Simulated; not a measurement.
**Ionising iron step by step, Fe to Fe¹²⁺**

Aim: the successive ionisation energies of iron, each ion in the ground configuration that NIST lists, set against the tabulated values. Each value is a difference of total energies (Δ-SCF).

Program: a radial shooting solver on a logarithmic mesh, Libxc functionals. Level of theory: scalar-relativistic Kohn-Sham, BLYP, spin-polarised, spherical densities, finite nucleus; open shells are filled with parallel spins first. These are calculated values, not measurements, unless marked.

**1. The system**

| Quantity | Value |
| --- | --- |
| element | iron (Z = 26) |
| charges | 0 to 12 |
| first configuration | [Ar] 3d6 4s2 |
| last configuration | [Ne] 3s2 3p2 |

The outer shells:

Fe
```
[Ar] core
3d [↑↓][↑ ][↑ ][↑ ][↑ ]
4s [↑↓]
```

Fe¹²⁺
```
[Ne] core
3s [↑↓]
3p [↑ ][↑ ][  ]
```

**2. Fe, [Ar] 3d6 4s2**

The run's settings:

```text
Z 26
configuration [Ar] 3d6 4s2
relativity scalar-relativistic
functional b88,lyp
spin polarised
nucleus finite rms 3.7377 fm
c 137.035999084
```

**3. Fe⁺, [Ar] 3d6 4s1**

Input: that of step 2 with these lines changed.

```diff
@@ -1,3 +1,3 @@
 Z 26
-configuration [Ar] 3d6 4s2
+configuration [Ar] 3d6 4s1
 relativity scalar-relativistic
```

**4. Fe²⁺, [Ar] 3d6**

Input: that of step 3 with these lines changed.

```diff
@@ -1,3 +1,3 @@
 Z 26
-configuration [Ar] 3d6 4s1
+configuration [Ar] 3d6
 relativity scalar-relativistic
```

**5. Fe³⁺, [Ar] 3d5**

Input: that of step 4 with these lines changed.

```diff
@@ -1,3 +1,3 @@
 Z 26
-configuration [Ar] 3d6
+configuration [Ar] 3d5
 relativity scalar-relativistic
```

**6. Fe⁴⁺, [Ar] 3d4**

Input: that of step 5 with these lines changed.

```diff
@@ -1,3 +1,3 @@
 Z 26
-configuration [Ar] 3d5
+configuration [Ar] 3d4
 relativity scalar-relativistic
```

**7. Fe⁵⁺, [Ar] 3d3**

Input: that of step 6 with these lines changed.

```diff
@@ -1,3 +1,3 @@
 Z 26
-configuration [Ar] 3d4
+configuration [Ar] 3d3 4s0 4p0
 relativity scalar-relativistic
```

**8. Fe⁶⁺, [Ar] 3d2**

Input: that of step 7 with these lines changed.

```diff
@@ -1,3 +1,3 @@
 Z 26
-configuration [Ar] 3d3 4s0 4p0
+configuration [Ar] 3d2
 relativity scalar-relativistic
```

**9. Fe⁷⁺, [Ar] 3d1**

Input: that of step 8 with these lines changed.

```diff
@@ -1,3 +1,3 @@
 Z 26
-configuration [Ar] 3d2
+configuration [Ar] 3d1
 relativity scalar-relativistic
```

**10. Fe⁸⁺, [Ar]**

Input: that of step 9 with these lines changed.

```diff
@@ -1,3 +1,3 @@
 Z 26
-configuration [Ar] 3d1
+configuration [Ar] 4s0 3d0
 relativity scalar-relativistic
```

**11. Fe⁹⁺, [Ne] 3s2 3p5**

Input: that of step 10 with these lines changed.

```diff
@@ -1,3 +1,3 @@
 Z 26
-configuration [Ar] 4s0 3d0
+configuration [Ne] 3s2 3p5
 relativity scalar-relativistic
```

**12. Fe¹⁰⁺, [Ne] 3s2 3p4**

Input: that of step 11 with these lines changed.

```diff
@@ -1,3 +1,3 @@
 Z 26
-configuration [Ne] 3s2 3p5
+configuration [Ne] 3s2 3p4
 relativity scalar-relativistic
```

**13. Fe¹¹⁺, [Ne] 3s2 3p3**

Input: that of step 12 with these lines changed.

```diff
@@ -1,3 +1,3 @@
 Z 26
-configuration [Ne] 3s2 3p4
+configuration [Ne] 3s2 3p3
 relativity scalar-relativistic
```

**14. Fe¹²⁺, [Ne] 3s2 3p2**

Input: that of step 13 with these lines changed.

```diff
@@ -1,3 +1,3 @@
 Z 26
-configuration [Ne] 3s2 3p3
+configuration [Ne] 3s2 3p2
 relativity scalar-relativistic
```

What does the calculation give? Wanted: for each run, species; configuration; Δ-SCF; −ε(HOMO); NIST; error.

As calculated:

| species | configuration | Δ-SCF (eV) | −ε(HOMO) (eV) | NIST (eV) | error (%) |
| --- | --- | --- | --- | --- | --- |
| Fe | [Ar] 3d6 4s2 | 8.053 | 4.845 | 7.902 (exp.) | +1.9 |
| Fe⁺ | [Ar] 3d6 4s1 | 16.827 | 12.938 | 16.199 (exp.) | +3.9 |
| Fe²⁺ | [Ar] 3d6 | 31.312 | 23.349 | 30.65 (exp.) | +2.2 |
| Fe³⁺ | [Ar] 3d5 | 54.887 | 44.986 | 54.91 (exp.) | -0.0 |
| Fe⁴⁺ | [Ar] 3d4 | 76.157 | 65.171 | 75.0 (semi-emp.) | +1.5 |
| Fe⁵⁺ | [Ar] 3d3 | 99.429 | 87.483 | 98.99 (exp.) | +0.4 |
| Fe⁶⁺ | [Ar] 3d2 | 124.50 | 111.68 | 124.97 (exp.) | -0.4 |
| Fe⁷⁺ | [Ar] 3d1 | 151.19 | 137.59 | 151.06 (exp.) | +0.1 |
| Fe⁸⁺ | [Ar] | 234.09 | 220.27 | 233.6 (semi-emp.) | +0.2 |
| Fe⁹⁺ | [Ne] 3s2 3p5 | 262.11 | 248.07 | 262.1 (semi-emp.) | +0.0 |
| Fe¹⁰⁺ | [Ne] 3s2 3p4 | 290.48 | 276.30 | 290.9 (semi-emp.) | -0.1 |
| Fe¹¹⁺ | [Ne] 3s2 3p3 | 328.80 | 313.44 | 331 (semi-emp.) | -0.6 |

Reference values: NIST Atomic Spectra Database (exp. measured, semi-emp. semi-empirical, theory a theoretical value adopted there). The steepest step, after dividing by the final charge, comes at Fe⁸⁺ in [Ar], where the value goes from 151.19 to 234.09 eV. There the highest level belongs to another shell. The Δ-SCF values miss the measured or semi-empirical entries by +0.8 % in the signed mean; the largest miss is +3.9 % (Fe⁺). Minus the highest eigenvalue gives 60 to 95 % of the Δ-SCF value along the ladder. Open shells are spherical and high-spin; term and fine-structure splittings are not resolved.

**Sources of the measured values.**

From NIST Atomic Spectra Database: ionisation energy of Fe 7.90247 eV; ionisation energy of Fe⁺ 16.1992 eV; ionisation energy of Fe²⁺ 30.651 ± 0.012 eV; ionisation energy of Fe³⁺ 54.91 ± 0.04 eV; ionisation energy of Fe⁵⁺ 98.985 ± 0.015 eV; ionisation energy of Fe⁶⁺ 124.967 eV; ionisation energy of Fe⁷⁺ 151.06 eV.

Time and hardware: 13 timed runs behind this took 0.12 to 0.21 s of wall time each (median 0.15 s), on one thread (processor not recorded).
